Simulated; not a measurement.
# NaLiICl: a line through an energy map, part 2 of 2

Aim: follow the energy of NaLiICl (P4/mmm, No. 123; 4 atoms in the cell) along one coordinate, amplitude of mode 5 (50 cm⁻¹), with the other held at amplitude of mode 1 (195i cm⁻¹) = −0.42 Å.

DFT PBEsol, scalar-relativistic, plane waves, PAW. Earlier steps stand in the parts before.

## 10. Changed: dr2_threshold 1.0e-06

Input file input.yaml:

```yaml
crystal:
  lattice:
    - [4.0304575563, 0.0, 0.0]
    - [0.0, 4.0304575563, 0.0]
    - [0.0, 0.0, 6.0750998559]
  atoms:
    - { symbol: Na, position: [0.4761813644, 0.5, 0.498886155] }
    - { symbol: Li, position: [0.0049728578, 0.0, -0.0691346661] }
    - { symbol: I, position: [0.5085994323, 0.5, 0.000413679] }
    - { symbol: Cl, position: [-0.0163112297, 0.0, 0.5127758506] }
basis:
  ecutwfc: 520.0
kpoints:
  mp_grid: { grid: [6, 6, 4] }
hamiltonian:
  xc: pbesol
scf:
  occupations: { method: gaussian, width: 0.05 }
  convergence: { dr2_threshold: 1.0e-06 }
output:
  forces: true
  eigenvalues: true
  stress: true
```

Launch:

```sh
dft run input.yaml --threads 1 --pin off --max-ram 2048MiB --backend cpu --events-out ev --progress --plain --runs-dir out
```

Standard output (excerpt; [...] marks lines left out):

```text
Warning: scf.convergence.dr2_threshold = 1e-6 eV is looser than this run's default, which is 1e-7 eV or tighter. The error in the forces grows as the threshold's square root, so leave the key out unless less accurate forces are enough
Warning: output.stress: scf.convergence.dr2_threshold = 1e-6 eV is looser than the 4e-10 eV advised for a printed stress (1e-10 eV for each atom of the cell: 4). What an SCF threshold leaves in a stress goes as its square root, and in the free energy as the threshold itself, and one [...]
Warning: RAYON_NUM_THREADS=1 ignored (pool sized by the plan → 1); use --threads N
[...]
Pseudopotentials: kind: paw
Pseudopotential: Na, paw, valence charge 9, recommended cutoff 420 eV (normal), Na.paw
Pseudopotential: Li, paw, valence charge 3, recommended cutoff 420 eV (normal), Li.paw
Pseudopotential: I, paw, valence charge 17, recommended cutoff 420 eV (normal), I.paw
Pseudopotential: Cl, paw, valence charge 7, recommended cutoff 420 eV (normal), Cl.paw
Functional definition: PBEsol
[...]
Crystal: 4 atoms, lattice volume = 98.687 Å³
Basis set: ecut = 520 eV, 2695 PW (Γ), exchange–correlation on 60×60×96 points (8 copies of the dense FFT grid, shifted against one another)
Bands: 22, of which v1, the nominal top of the filled ones, is band 18 counted from 1 (17 counted from 0)
Symmetry: 2 space group operations
Space group: Pm (ITA 6), of the structure as read, at distance tolerance 4.6e-5 Å
k-points: 56 of 144 (time reversal used)
[...]
SCF iter   1: F=—  HF=-10177.897331 eV  |F-HF|=—  |Δ(HF+E_count)|=         —  Δρ=2.96e-3  dr2=9.61e-3  ethr=1.77e-3  ⟨swp⟩=7.0  Hψ=6191  notcnv=0
[...]
SCF iter   6: F=-10177.892333 eV  HF=-10177.892333 eV  |F-HF|=3.68e-8  |Δ(HF+E_count)|=   1.69e-6  Δρ=7.05e-6  dr2=7.41e-8  ethr=2.78e-9  ⟨swp⟩=7.4  Hψ=5611  notcnv=0
[...]
SCF converged after 6 iterations
Free energy (F): -10177.892333 eV
[...]
E sigma→0 (E₀):  -10177.892333 eV
Fermi energy:    5.173315 eV
[...]
--- Forces (eV/Å), atoms counted from 1 ---
  atom   1  Na     0.02277467     0.00000000    -0.02649999
  atom   2  Li    -0.00900112     0.00000000    -0.22048152
  atom   3  I     -0.03848100     0.00000000     0.01520775
  atom   4  Cl     0.02469973     0.00000000     0.23191491
[...]
--- Stress (GPa, compression-positive) ---
       -0.066795       0.000000      -0.160678
        0.000000      -0.042158       0.000000
       -0.160678       0.000000       0.516965
  P = ⅓ Tr σ = 0.1360 GPa (1.360 kbar)
--- Band table (eV; the first three rows and the last of 56) ---
[... band rows left out ...]
[...]
```

Run time: 16 s. Hardware: 1 thread of Intel Xeon Platinum 8375C at 2.90GHz (Ice Lake), shared host; peak memory 0.48 GiB.

```tsv
run	ending	energy change	pressure (GPa)	gap (eV)	force (eV/Å)	cycles	time
step 9	converged	0	0.1	4.06	0.23	6	13 s
variant	converged	0.0 meV/atom	0.1	4.06	0.23	6	16 s
```

Energy and cycle count are those of the reference, so the change (convergence setting) left the result and the number of cycles as they were.

## 11. The run at (−0.42 Å, 0.000 Å)

Input file input.yaml:

```yaml
crystal:
  lattice:
    - [4.0304575563, 0.0, 0.0]
    - [0.0, 4.0304575563, 0.0]
    - [0.0, 0.0, 6.0750998559]
  atoms:
    - { symbol: Na, position: [0.5, 0.5, 0.498886155] }
    - { symbol: Li, position: [0.0, 0.0, -0.0691346661] }
    - { symbol: I, position: [0.5, 0.5, 0.000413679] }
    - { symbol: Cl, position: [0.0, 0.0, 0.5127758506] }
basis:
  ecutwfc: 520.0
kpoints:
  mp_grid: { grid: [6, 6, 4] }
hamiltonian:
  xc: pbesol
scf:
  occupations: { method: gaussian, width: 0.05 }
output:
  forces: true
  stress: true
  eigenvalues: true
```

Launch:

```sh
dft run input.yaml --threads 1 --pin off --max-ram 2048MiB --backend cpu --events-out ev --progress --plain --runs-dir out
```

Standard output (excerpt; [...] marks lines left out):

```text
[...]
SCF converged after 6 iterations
Free energy (F): -10177.894986 eV
[...]
E sigma→0 (E₀):  -10177.894986 eV
Fermi energy:    5.173639 eV
[...]
--- Forces (eV/Å), atoms counted from 1 ---
  atom   1  Na    -0.00000000     0.00000000    -0.02474965
  atom   2  Li    -0.00000000     0.00000000    -0.22106814
  atom   3  I      0.00000000    -0.00000000     0.01413922
  atom   4  Cl     0.00000000     0.00000000     0.23179578
[...]
--- Stress (GPa, compression-positive) ---
       -0.059168       0.000000       0.000000
        0.000000      -0.059168       0.000000
        0.000000       0.000000       0.533825
  P = ⅓ Tr σ = 0.1385 GPa (1.385 kbar)
--- Band table (eV; the first three rows and the last of 30) ---
  k-point 0: bands = ["-46.6587", "-41.2140", "-40.2424", "-40.2381", "-40.2319", "-40.2287", "-40.2287", "-18.7716", "-18.7303", "-18.7303", "-10.3010", "-8.3287", "0.2936", "1.6754", "1.6754", "2.6005", "2.8241", "2.8241", "7.2072", "8.4124", "9.1889", "12.0755"]
[...]
```

Run time: 11 s. Hardware: 1 thread of Intel Xeon Platinum 8375C at 2.90GHz (Ice Lake), shared host; peak memory 0.43 GiB.

That is −79 meV from the zero.

## 12. What came out

This closing draws on all 2 parts.

```
amplitude of mode 5 (50 cm⁻¹), largest displacement (Å)  step  energy (meV)  slope (meV per Å)  pressure (GPa)  band gap on the k-mesh (eV)  largest force on an atom (eV/Å)
                                                 −0.480     3            −8               −314           0.109                        3.946                            0.260
                                                 −0.384     4           −34               −242           0.112                        3.991                            0.252
                                                 −0.288     7           −54               −175           0.120                        4.026                            0.244
                                                 −0.192     8           −68               −113           0.129                        4.052                            0.237
                                                 −0.096     9           −76                −55           0.136                        4.064                            0.233
                                                  0.000    11           −79                  0           0.138                        4.068                            0.232
                                                  0.096     –           −76                 55           0.136                        4.064                            0.233
                                                  0.192     –           −68                113           0.129                        4.052                            0.237
                                                  0.288     –           −54                175           0.120                        4.026                            0.244
                                                  0.384     –           −34                242           0.112                        3.991                            0.252
                                                  0.480     –            −8                314           0.109                        3.946                            0.260
```

Energies count from the relaxed high-symmetry cell. Rows without a step come from runs not printed here or follow by symmetry. Slopes come from the forces (and the stress, where the cell changes), not from differences of energies.

```tsv
run	outcome
step 5, run with ecutwfc 120 eV (against step 4)	result refused, 9 SCF cycles
step 10, run with dr2_threshold 1.0e-06 (against step 9)	0.0 meV/atom
```

What this shows: The lowest point of the line is at 0.000 Å, −79 meV from the zero. Energies and slopes round the minimum, fitted together, put the minimum at 0.0000 Å, with a curvature of about 570 meV per Å². The highest point computed, at −0.480 Å, lies 71 meV above the lowest. This is one cut through a surface in two coordinates; the map's lowest point lies off it. A rigid map gives upper bounds: relaxing the other coordinates can only lower a point. The reference is no minimum along the unstable mode, and wells on the map were not tested along the other modes. Spin-orbit coupling is left out, which matters for the bands of I.

The gaps are Kohn-Sham values of a semilocal functional, not quasiparticle or optical gaps. Such gaps usually fall short of the measured ones; spin-orbit coupling, left out here, narrows gaps with I, so the two errors partly cancel.
